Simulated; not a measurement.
# Rh (Rhodium) (111): surface energy and levels, part 2 of 2

This session takes Rh (Rhodium) and sets out to compute energy, relaxation and work function or band edges of the (111) face.

DFT PBE, scalar-relativistic, plane waves, PAW.

### Step 4. Relaxing the (111) slab

The COD entry's cell or inner coordinates are ideal or old and differ from later refinements, so a difference from it is no clean test against experiment.

input.yaml reads:

```yaml
crystal:
  lattice:
    - [2.7082034588, 0.0, 0.0]
    - [-1.3541017294, 2.345372994, 0.0]
    - [0.0, 0.0, 19.4224777292]
  atoms:
    - { symbol: Rh, position: [0.6666666667, 0.3333333333, 0.3861505264] }
    - { symbol: Rh, position: [0.3333333333, 0.6666666667, 0.5] }
    - { symbol: Rh, position: [0.0, 0.0, 0.6138494736] }
basis:
  ecutwfc: 420
kpoints:
  mp_grid: { grid: [15, 15, 1] }
hamiltonian:
  xc: pbe
scf:
  occupations: { method: gaussian, width: 0.1 }
output:
  forces: true
  eigenvalues: true
  write_density: true
  write_potential: true
  elf: true
  volumetric_format: npy
relax:
  adjacent_minimum: "off"
  f_tol: 0.02
  max_steps: 60
efield:
  axis: 3
  dipole_correction: true
```

The run is started by

```console
dft run input.yaml --threads 1 --pin off --max-ram 2560MiB --backend cpu --events-out ev --progress --plain --runs-dir out
```

Log:

```text
Warning: RAYON_NUM_THREADS=1 ignored (pool sized by the plan → 1); use --threads N
Engine: dft, x86_64-unknown-linux-gnu
Pseudopotentials: kind: paw
Pseudopotential: Rh, paw, valence charge 17, recommended cutoff 420 eV (normal), Rh.paw
Functional definition: PBE
  parameter kappa = 0.804
  parameter beta = 0.06672455060314922
  exchange = pbe_x(kappa = kappa, mu = beta*pi^2/3)
  correlation = pbe_c(beta = beta)
Crystal: 3 atoms, lattice volume = 123.367 Å³
Basis set: ecut = 420 eV, 2423 PW (Γ), exchange–correlation on 40×40×270 points (8 copies of the dense FFT grid, shifted against one another)
Bands: 31, of which v1, the nominal top of the filled ones, is band 26 counted from 1 (25 counted from 0)
Symmetry: 6 space group operations
k-points: 27 of 225 (time reversal used)
Non-local potential: Rh, projectors of the file, l = 0: 3, l = 1: 2, l = 2: 2, l = 3: 1
PAW form: soft (Blöchl's): semilocal exchange-correlation on the pseudo side does not see the compensation charge
PAW one-centre angular grid: Rh, 590 points (default); XC on 64 Gauss nodes
Initial density: superposition of atomic densities (neutral atoms: chi_scale 0, normalization atom), corrected by the library's trained network
Initial wavefunctions: pseudopotential atomic-orbital guess
Functional: x = pbe(κ = 0.804, μ = 0.2195149727645171), c = pbe(β = 0.06672455060314922)
SCF iter   1: F=—  HF=-19207.037974 eV  |F-HF|=—  |Δ(HF+E_count)|=         —  Δρ=7.24e-3  dr2=1.20e-1  ethr=1.77e-3  p=0.000 e·Å  D=1.83e-13 V/Å  ΔV_dip=-0.00 eV  dr2_dipole=1.36e-11  V_vac-E_F(+/−)=4.91/4.91 eV  ⟨swp⟩=8.1  Hψ=3910  notcnv=0
efield: sawtooth ramp at fractional position 0.9500 (placed from the atoms, in the widest stretch of the axis that holds none; the zero of the levels goes with the place), width 0.1000; the density the first Hamiltonian is built on has a dipole p = 0.000 e·Å; the dipole correction subtracts the counter field D = 1.83e-13 V/Å, which shifts the + side's vacuum level by -0.00 eV against the − side's; the planar-averaged density in the ramp window peaks in size at 1.1e-4 e/Å³
preconditioner: auto → LDOS  [metal: Δε(μ)=0.038 eV  Ē_g=5.425 eV  σ=0.100 eV  W_gap=0.21  n_scr=14 (ndim 8)  ℏωp=17.4 eV  f_vac=0.587  D(μ)=4.55/eV (n_scr^D=14)  β→1.0]
SCF iter   2: F=—  HF=-19207.035758 eV  |F-HF|=—  |Δ(HF+E_count)|=   2.22e-3  Δρ=4.42e-3  dr2=1.03e-2  ethr=2.36e-4  p=-0.000 e·Å  D=-6.81e-7 V/Å  ΔV_dip=0.00 eV  dr2_dipole=1.97e-7  V_vac-E_F(+/−)=5.07/5.07 eV  ⟨swp⟩=2.0  Hψ=1201  notcnv=0  defer=9
SCF iter   3: F=—  HF=-19207.034347 eV  |F-HF|=—  |Δ(HF+E_count)|=   1.41e-3  Δρ=1.82e-3  dr2=6.80e-3  ethr=2.02e-5  p=-0.000 e·Å  D=-1.77e-5 V/Å  ΔV_dip=0.00 eV  dr2_dipole=1.23e-8  V_vac-E_F(+/−)=5.09/5.09 eV  ⟨swp⟩=2.9  Hψ=1755  notcnv=0  defer=9
SCF iter   4: F=—  HF=-19207.034010 eV  |F-HF|=—  |Δ(HF+E_count)|=   3.37e-4  Δρ=7.32e-4  dr2=1.04e-3  ethr=1.33e-5  p=-0.000 e·Å  D=-6.69e-6 V/Å  ΔV_dip=0.00 eV  dr2_dipole=5.10e-10  V_vac-E_F(+/−)=5.10/5.10 eV  ⟨swp⟩=1.0  Hψ=828  notcnv=0  defer=9
SCF iter   5: F=—  HF=-19207.033970 eV  |F-HF|=—  |Δ(HF+E_count)|=   3.93e-5  Δρ=1.45e-4  dr2=4.64e-5  ethr=2.05e-6  p=0.000 e·Å  D=7.60e-7 V/Å  ΔV_dip=-0.00 eV  dr2_dipole=2.70e-8  V_vac-E_F(+/−)=5.10/5.10 eV  ⟨swp⟩=1.2  Hψ=877  notcnv=0  defer=9
SCF iter   6: F=-19207.033978 eV  HF=-19207.033977 eV  |F-HF|=9.01e-7  |Δ(HF+E_count)|=   6.70e-6  Δρ=2.16e-5  dr2=3.64e-7  ethr=1.96e-8  p=-0.000 e·Å  D=-2.34e-6 V/Å  ΔV_dip=0.00 eV  dr2_dipole=2.61e-9  V_vac-E_F(+/−)=5.10/5.10 eV  ⟨swp⟩=18.3  Hψ=8422  notcnv=0
SCF 1 converged in 6 iterations: F = -19207.033978 eV  dr2 = 3.64e-7
  Residual-converged pass: ⟨swp⟩=1.0  Hψ=945  notcnv=0  max |occ|·‖R‖ = 7.0e-9 eV (tolerance 1.0e-8 eV)  dr2=3.64e-7  dr2_onsite=3.77e-8  max |Δocc| = 1.7e-10
relax step   1: F+E_penalty+E_count = -19207.03397793 eV  Δ(F+E_penalty+E_count) = +0.000e0 eV  max|allowed force component| = 4.852e-1 eV/Å  Δτ_max = 0.0000 Å  (6 SCF iters, dr2 threshold 1.00e-5 eV, accepted)
Initial density: handed on by an earlier stage of this run
Initial wavefunctions: those handed on with the density
iter 1 solved again at ethr=7.17e-4 eV; its pass at ethr=3.10e-3 eV (dr2=3.66e-1 eV) is discarded
SCF iter   1: F=—  HF=-19207.067056 eV  |F-HF|=—  |Δ(HF+E_count)|=         —  Δρ=1.58e-2  dr2=3.84e-1  ethr=7.17e-4  p=-0.000 e·Å  D=-2.34e-6 V/Å  ΔV_dip=0.00 eV  dr2_dipole=1.29e-8  V_vac-E_F(+/−)=5.06/5.06 eV  ⟨swp⟩=1.4  Hψ=3587  notcnv=0  defer=6
efield: sawtooth ramp at fractional position 0.9500 (handed on by an earlier solve), width 0.1000; the density the first Hamiltonian is built on has a dipole p = -0.000 e·Å; the dipole correction subtracts the counter field D = -2.34e-6 V/Å, which shifts the + side's vacuum level by +0.00 eV against the − side's; the planar-averaged density in the ramp window peaks in size at 2.5e-5 e/Å³
preconditioner: auto → LDOS  [metal: Δε(μ)=0.021 eV  Ē_g=5.683 eV  σ=0.100 eV  W_gap=0.12  n_scr=14 (ndim 8)  ℏωp=17.4 eV  f_vac=0.600  D(μ)=4.52/eV (n_scr^D=14)  β→1.0]
SCF iter   2: F=—  HF=-19207.049013 eV  |F-HF|=—  |Δ(HF+E_count)|=   1.80e-2  Δρ=6.03e-3  dr2=3.90e-2  ethr=7.17e-4  p=0.000 e·Å  D=2.47e-5 V/Å  ΔV_dip=-0.00 eV  dr2_dipole=2.12e-7  V_vac-E_F(+/−)=5.04/5.04 eV  ⟨swp⟩=2.5  Hψ=1341  notcnv=0  defer=6
SCF iter   3: F=—  HF=-19207.048122 eV  |F-HF|=—  |Δ(HF+E_count)|=   8.92e-4  Δρ=3.77e-3  dr2=1.80e-2  ethr=7.65e-5  p=0.000 e·Å  D=3.73e-5 V/Å  ΔV_dip=-0.00 eV  dr2_dipole=6.42e-7  V_vac-E_F(+/−)=4.98/4.98 eV  ⟨swp⟩=2.2  Hψ=1567  notcnv=0  defer=6
SCF iter   4: F=—  HF=-19207.044582 eV  |F-HF|=—  |Δ(HF+E_count)|=   3.54e-3  Δρ=4.66e-4  dr2=9.08e-4  ethr=3.53e-5  p=-0.000 e·Å  D=-3.19e-5 V/Å  ΔV_dip=0.00 eV  dr2_dipole=2.02e-7  V_vac-E_F(+/−)=5.03/5.03 eV  ⟨swp⟩=2.7  Hψ=1563  notcnv=0  defer=6
SCF iter   5: F=—  HF=-19207.044649 eV  |F-HF|=—  |Δ(HF+E_count)|=   6.66e-5  Δρ=2.37e-4  dr2=4.43e-5  ethr=1.78e-6  p=0.000 e·Å  D=8.97e-6 V/Å  ΔV_dip=-0.00 eV  dr2_dipole=1.05e-7  V_vac-E_F(+/−)=5.02/5.02 eV  ⟨swp⟩=2.8  Hψ=1443  notcnv=0  defer=10
SCF iter   6: F=-19207.044679 eV  HF=-19207.044674 eV  |F-HF|=5.12e-6  |Δ(HF+E_count)|=   2.50e-5  Δρ=7.04e-5  dr2=4.12e-6  ethr=2.89e-8  p=-0.000 e·Å  D=-3.88e-6 V/Å  ΔV_dip=0.00 eV  dr2_dipole=4.03e-9  V_vac-E_F(+/−)=5.02/5.02 eV  ⟨swp⟩=18.6  Hψ=8645  notcnv=0
SCF 2 converged in 6 iterations: F = -19207.044679 eV  dr2 = 4.12e-6
  Residual-converged pass: ⟨swp⟩=1.0  Hψ=946  notcnv=0  max |occ|·‖R‖ = 7.1e-9 eV (tolerance 1.0e-8 eV)  dr2=4.12e-6  dr2_onsite=2.61e-7  max |Δocc| = 2.0e-10
relax step   2: F+E_penalty+E_count = -19207.04467929 eV  Δ(F+E_penalty+E_count) = -1.070e-2 eV  max|allowed force component| = 4.526e-1 eV/Å  Δτ_max = 0.1079 Å  (6 SCF iters, dr2 threshold 1.47e-5 eV, accepted)
SCF iter   1: F=—  HF=-19207.069408 eV  |F-HF|=—  |Δ(HF+E_count)|=         —  Δρ=6.29e-3  dr2=6.37e-2  ethr=1.22e-3  p=-0.000 e·Å  D=-3.88e-6 V/Å  ΔV_dip=0.00 eV  dr2_dipole=7.31e-10  V_vac-E_F(+/−)=5.04/5.04 eV  ⟨swp⟩=4.4  Hψ=2121  notcnv=0  defer=10
efield: sawtooth ramp at fractional position 0.9500 (handed on by an earlier solve), width 0.1000; the density the first Hamiltonian is built on has a dipole p = -0.000 e·Å; the dipole correction subtracts the counter field D = -3.88e-6 V/Å, which shifts the + side's vacuum level by +0.00 eV against the − side's; the planar-averaged density in the ramp window peaks in size at 1.1e-5 e/Å³
preconditioner: auto → LDOS  [metal: Δε(μ)=0.035 eV  Ē_g=5.545 eV  σ=0.100 eV  W_gap=0.20  n_scr=14 (ndim 8)  ℏωp=17.4 eV  f_vac=0.595  D(μ)=4.22/eV (n_scr^D=14)  β→1.0]
SCF iter   2: F=—  HF=-19207.065741 eV  |F-HF|=—  |Δ(HF+E_count)|=   3.67e-3  Δρ=2.55e-3  dr2=6.51e-3  ethr=1.25e-4  p=-0.000 e·Å  D=-6.59e-7 V/Å  ΔV_dip=0.00 eV  dr2_dipole=6.40e-8  V_vac-E_F(+/−)=5.04/5.04 eV  ⟨swp⟩=2.2  Hψ=1314  notcnv=0  defer=10
SCF iter   3: F=—  HF=-19207.065372 eV  |F-HF|=—  |Δ(HF+E_count)|=   3.68e-4  Δρ=1.48e-3  dr2=1.79e-3  ethr=1.28e-5  p=0.000 e·Å  D=2.09e-5 V/Å  ΔV_dip=-0.00 eV  dr2_dipole=7.55e-7  V_vac-E_F(+/−)=5.06/5.06 eV  ⟨swp⟩=2.7  Hψ=1761  notcnv=0  defer=10
SCF iter   4: F=—  HF=-19207.064966 eV  |F-HF|=—  |Δ(HF+E_count)|=   4.07e-4  Δρ=1.80e-4  dr2=1.03e-4  ethr=3.51e-6  p=-0.000 e·Å  D=-1.43e-5 V/Å  ΔV_dip=0.00 eV  dr2_dipole=1.24e-7  V_vac-E_F(+/−)=5.05/5.05 eV  ⟨swp⟩=2.4  Hψ=1418  notcnv=0  defer=10
SCF iter   5: F=-19207.064991 eV  HF=-19207.064991 eV  |F-HF|=5.90e-7  |Δ(HF+E_count)|=   2.52e-5  Δρ=7.77e-5  dr2=5.50e-6  ethr=2.51e-8  p=0.000 e·Å  D=1.11e-6 V/Å  ΔV_dip=-0.00 eV  dr2_dipole=3.66e-8  V_vac-E_F(+/−)=5.05/5.05 eV  ⟨swp⟩=16.4  Hψ=8874  notcnv=0
SCF 3 converged in 5 iterations: F = -19207.064991 eV  dr2 = 5.50e-6
relax step   3: F+E_penalty+E_count = -19207.06499149 eV  Δ(F+E_penalty+E_count) = -2.031e-2 eV  max|allowed force component| = 2.743e-2 eV/Å  Δτ_max = 0.0434 Å  (5 SCF iters, dr2 threshold 1.28e-5 eV, accepted)
SCF iter   1: F=—  HF=-19207.065105 eV  |F-HF|=—  |Δ(HF+E_count)|=         —  Δρ=4.40e-4  dr2=3.50e-4  ethr=6.14e-6  p=0.000 e·Å  D=1.11e-6 V/Å  ΔV_dip=-0.00 eV  dr2_dipole=3.31e-8  V_vac-E_F(+/−)=5.05/5.05 eV  ⟨swp⟩=2.0  Hψ=1765  notcnv=0  defer=10
efield: sawtooth ramp at fractional position 0.9500 (handed on by an earlier solve), width 0.1000; the density the first Hamiltonian is built on has a dipole p = 0.000 e·Å; the dipole correction subtracts the counter field D = 1.11e-6 V/Å, which shifts the + side's vacuum level by -0.00 eV against the − side's; the planar-averaged density in the ramp window peaks in size at 1.0e-5 e/Å³
preconditioner: auto → LDOS  [metal: Δε(μ)=0.026 eV  Ē_g=5.545 eV  σ=0.100 eV  W_gap=0.15  n_scr=14 (ndim 8)  ℏωp=17.4 eV  f_vac=0.595  D(μ)=4.54/eV (n_scr^D=14)  β→1.0]
SCF iter   2: F=—  HF=-19207.065085 eV  |F-HF|=—  |Δ(HF+E_count)|=   2.07e-5  Δρ=1.74e-4  dr2=5.99e-5  ethr=6.85e-7  p=-0.000 e·Å  D=-1.21e-6 V/Å  ΔV_dip=0.00 eV  dr2_dipole=9.87e-8  V_vac-E_F(+/−)=5.05/5.05 eV  ⟨swp⟩=2.6  Hψ=1443  notcnv=0  defer=10
SCF iter   3: F=—  HF=-19207.065080 eV  |F-HF|=—  |Δ(HF+E_count)|=   4.79e-6  Δρ=1.25e-4  dr2=2.78e-5  ethr=1.17e-7  p=-0.000 e·Å  D=-3.41e-6 V/Å  ΔV_dip=0.00 eV  dr2_dipole=2.03e-7  V_vac-E_F(+/−)=5.06/5.06 eV  ⟨swp⟩=2.4  Hψ=1469  notcnv=0  defer=10
SCF iter   4: F=—  HF=-19207.065075 eV  |F-HF|=—  |Δ(HF+E_count)|=   4.37e-6  Δρ=2.20e-5  dr2=1.74e-6  ethr=5.45e-8  p=0.000 e·Å  D=1.93e-6 V/Å  ΔV_dip=-0.00 eV  dr2_dipole=8.15e-9  V_vac-E_F(+/−)=5.06/5.06 eV  ⟨swp⟩=2.3  Hψ=1293  notcnv=0  defer=10
SCF iter   5: F=-19207.065076 eV  HF=-19207.065076 eV  |F-HF|=2.36e-7  |Δ(HF+E_count)|=   5.14e-7  Δρ=8.78e-6  dr2=9.75e-8  ethr=1.96e-10  p=-0.000 e·Å  D=-1.21e-6 V/Å  ΔV_dip=0.00 eV  dr2_dipole=1.58e-10  V_vac-E_F(+/−)=5.06/5.06 eV  ⟨swp⟩=12.8  Hψ=7736  notcnv=0
SCF 4 converged in 5 iterations: F = -19207.065076 eV  dr2 = 9.75e-8
relax step   4: F+E_penalty+E_count = -19207.06507618 eV  Δ(F+E_penalty+E_count) = -8.469e-5 eV  max|allowed force component| = 1.808e-4 eV/Å  Δτ_max = 0.0030 Å  (5 SCF iters, accepted)
WARN: The output density's exchange-correlation potential varies sharply where the density is thin. Do not read a vacuum level from v_tot or v_xc, or from such a field of the output density. On a cell that repeats whose density bears no net charge and no dipole along the vacuum's axis use v_es (v_loc + v_h of the components); under efield.dipole_correction with no amplitude use v_es + v_field, which holds any external_charges[].barrier, or the levels of the report's work_function block, which leave it out; under a non-zero efield.amplitude the vacuum is tilted and has no level; on a cell that repeats and bears such a dipole with no correction it is tilted too, and efield.dipole_correction with no amplitude gives each side of its ramp a level where efield: is served; in a cell that repeats whose density bears a net charge (total_charge, or a fill off its count) it is curved and has none; of a slab under crystal.periodic whose density bears no net charge use v_es, which has a level on each side, short of where the two are joined; of another it falls or rises all the way out and has none; of a slab beside external_charges read slab_vacuum_level instead, which it has where they leave it neutral. The grid or the basis barely resolves most such structure, and the values can differ between equally converged runs; as a rule a tighter scf.convergence.dr2_threshold does not remove it. Where the density itself ripples (under the LDA too) a higher basis.ecutwfc lessens it. The files hold the spikes' plane waves up to the density's cutoff. Files: v_tot_of_output_density and the like, and their columns of v_z.tsv (output.write_potential); v_xc_of_output_density and the like, and their columns of v_comp_z.tsv (output.write_potential_components). Measured: with its Gaussian average of σ = 0.25 Å subtracted twice, the exchange-correlation potential is over 0.1 eV at 3 of the grid points where the equally averaged density (valence and model cores) is under 1e-3 e/Å³, and 0.113 eV at the most among them, at an averaged density of 2.0e-8 e/Å³. The input density's (outcome.potential() and, of a run that writes arrays, v_tot and v_xc) is over 0.1 eV, so measured, at 2164 points of its own thin density, 0.214 eV at the most. See output.write_potential in the manual, Limitations
SCF converged after 5 iterations
Free energy (F): -19207.065076 eV
Harris-Foulkes:  -19207.065076 eV  (|F-HF|=2.36e-7)
Internal energy: -19207.042268 eV  (E = F + TS)
E sigma→0 (E₀):  -19207.053672 eV
Entropy (-TS):   -0.022808 eV (-7.603 meV/atom)
Fermi energy:    4.151948 eV
Dipole field:    D = -0.000023 V/Å  (p = -0.000015 e·Å, saw-weighted, corrected)
Work function:   Φ+ = 5.0562 eV   Φ− = 5.0558 eV
Levels:          The Fermi level and band energies are counted from a zero that moves with the ramp; work functions are not
--- Per-component energies (eV) ---
  E_band       = -1170.346466
  E_kinetic    = 1716.386364
  E_local      = -60231.663482  (includes V_loc(G=0)·N_el)
  E_nonlocal   = 1066.834264
  E_hartree    = 28962.292596
  E_xc         = -662.742947
  E_vxc        = -831.570480  (∫ρ·V_xc dr)
  E_paw        = -10761.784440  (= ΣΔE_a)
  E_vpaw       = -814.971312  (= ΣTr[D̂ρ^β])
  E_aug_tail   = 0.002575  (compensation charges beyond the density's cutoff)
  E_efield     = 0.000000  (sawtooth field / dipole correction)
  E_vefield    = 0.000000  (∫n·V_field dr)
  E_ewald      = 20703.632802
  E_smearing   = -0.022808  (= −TS)
  E_closure    = 0.000000  (closes the sum)
  Σ components = -19207.065076   (vs F -19207.065076, Δ=0.00e0)
--- Forces (eV/Å), atoms counted from 1 ---
  atom   1  Rh     0.00000000     0.00000000     0.00018234
  atom   2  Rh     0.00000000    -0.00000000    -0.00000762
  atom   3  Rh    -0.00000000    -0.00000000    -0.00017012
  max |Σ_I F_I| component: 4.61e-6 eV/Å
--- Band table (eV; the first three rows and the last of 27) ---
  k-point 0: bands = ["-74.7926", "-74.2610", "-74.2568", "-42.8228", "-42.3706", "-42.3706", "-42.0866", "-41.9729", "-41.8962", "-41.8962", "-41.8922", "-41.8922", "-2.9794", "-1.6186", "-1.4249", "1.1246", "1.1246", "1.2591", "1.4862", "1.4862", "1.6504", "1.8339", "1.8339", "3.1888", "3.1888", "3.7799", "3.7799", "3.8638", "4.5667", "4.5667", "5.2962"]
  k-point 1: bands = ["-74.7895", "-74.2580", "-74.2540", "-42.8173", "-42.3972", "-42.3763", "-42.0798", "-41.9760", "-41.9161", "-41.9146", "-41.9017", "-41.8974", "-2.8271", "-1.4911", "-1.2755", "0.9816", "1.2300", "1.2307", "1.2668", "1.5605", "1.7885", "1.7980", "1.9464", "3.0482", "3.1375", "3.3136", "3.7914", "3.9568", "4.5503", "4.5735", "6.0527"]
  k-point 2: bands = ["-74.7807", "-74.2497", "-74.2461", "-42.8018", "-42.4693", "-42.3926", "-42.0640", "-41.9985", "-41.9798", "-41.9555", "-41.9172", "-41.9120", "-2.4024", "-1.1580", "-0.8766", "0.6334", "0.8923", "1.2054", "1.5236", "1.7381", "1.7523", "1.8219", "2.2739", "2.6064", "3.0358", "3.0652", "3.6020", "3.7963", "4.5929", "5.3136", "7.1411"]
  k-point 26: bands = ["-74.7115", "-74.1836", "-74.1836", "-42.7575", "-42.7575", "-42.6974", "-42.2612", "-42.2519", "-42.2519", "-42.1958", "-41.9854", "-41.9854", "-0.4751", "-0.4751", "-0.3119", "0.2889", "0.2889", "1.3584", "1.7548", "1.7579", "1.7579", "1.7697", "3.0997", "3.0997", "4.1429", "4.1429", "4.4295", "11.2313", "11.2313", "11.4378", "12.1914"]
--- Relaxed structure (4 steps of the walk, 4 accepted, 0 SCFs on fresh bases) ---
  F+E_penalty+E_count = -19207.06507618 eV   max|allowed force component| = 1.808e-4 eV/Å
  atoms:
    - { symbol: Rh, position: [0.6666666666666666, 0.3333333333333333, 0.38931543299623905] }
    - { symbol: Rh, position: [0.3333333333333333, 0.6666666666666666, 0.5000000291423363] }
    - { symbol: Rh, position: [-2.5547245852206372e-34, -5.1094491704412744e-34, 0.6106845378614244] }
```

Run time: 40 s. Hardware: 1 thread of Intel Xeon Platinum 8488C (Sapphire Rapids), shared host; peak memory 0.43 GiB.

Relaxation path:

| step | E - E(step 1) (eV/cell) | largest force component (eV/Å) |
| --- | --- | --- |
| 1 | 0.0000 | 0.4852 |
| 2 | -0.0107 | 0.4526 |
| 3 | -0.0310 | 0.0274 |
| 4 | -0.0311 | 0.0002 |

Step 1 is the start.

From the log: work function 5.06 eV.

Plane-averaged electrostatic potential energy of an electron across the slab, counted from the Fermi level:

(z (Å), V (eV)): (1.73, 5.06), (2.01, 5.06), (2.30, 5.06), (2.59, 5.06), (3.17, 5.06), (3.45, 5.05), (3.74, 5.05), (4.03, 5.05), (4.32, 5.04), (4.60, 5.03), (4.89, 5.00), (5.47, 4.81), (5.75, 4.53), (6.04, 3.94), (6.33, 2.67), (6.62, -0.26), (6.91, -8.21), (7.19, -18.96), (7.77, -23.41), (8.06, -14.50), (8.34, -4.55), (8.63, -0.99), (8.92, -4.61), (9.21, -14.62), (9.50, -23.62), (10.07, -19.75), (10.36, -9.18), (10.65, -1.84), (10.93, -1.79), (11.22, -9.10), (11.51, -19.57), (11.80, -25.42), (12.37, -13.72), (12.66, -3.48), (12.95, 1.55), (13.24, 3.43), (13.52, 4.29), (13.81, 4.69), (14.10, 4.88), (14.67, 5.02), (14.96, 5.04), (15.25, 5.05), (15.54, 5.05), (15.83, 5.05), (16.11, 5.06), (16.40, 5.06), (16.98, 5.06), (17.26, 5.06), (17.55, 5.06), (17.84, 5.06)

Density in a lattice plane of the grid's cell (edges 2.71 and 19.42 Å, at 0.333 of the third edge), which holds Rh.

Ten even steps from '0' (0.00 e/Å³) to '9' (12.57 e/Å³):
```
000000
000000
000000
000000
000000
000000
000000
010000
000000
010000
000000
000595
000010
000000
000000
000000
000000
000000
000000
000000
```
Columns run along the first of these edges and rows up along the second, over one cell in 6 and 20 even steps from the bottom left corner. Atoms in the plane (fractional): Rh at (0.67, 0.39).

ELF in the same plane.

Ten even steps from '0' (0.00) to '9' (0.77):
```
000000
000000
000000
000000
000000
111111
332333
454232
333222
464232
323333
434999
233565
111101
000000
000000
000000
000000
000000
000000
```
Columns run along the first of these edges and rows up along the second, over one cell in 6 and 20 even steps from the bottom left corner. Atoms in the plane (fractional): Rh at (0.67, 0.39).

Both are smooth fields of the valence electrons: close to the nuclei they are not physical.

### Step 5. Surface energy and levels of (111)

The surface energy is (E_slab − N·E_bulk) / 2A, with N = 3 atoms and A = 6.35 Å².

|  | as cut | relaxed |
| --- | --- | --- |
| surface energy, mean of both faces | 2.08 J/m² | 2.03 J/m² |
| work function | 5.10 eV | 5.06 eV |
| dipole along +c (e·Å/cell) | 0.000 | 0.000 |

Spacings of the planes, from the bottom up:

```csv
plane,atoms,"spacing to the next, as cut (Å)",relaxed (Å),change (%),rumpling (Å)
1,Rh,2.211,2.150,-2.8,0.000
2,Rh,2.211,2.150,-2.8,0.000
3,Rh,,,,0.000
```

### Step 6. What came out

The summary covers parts 1 to 2.

| quantity | value |
| --- | --- |
| surface energy, (111), cut with Rh on top | 2.03 J/m² |
| work function, (111), cut with Rh on top | 5.06 eV |

The outermost spacing of (111) contracts by 2.8 %, and relaxation gains 0.041 J/m² a face.
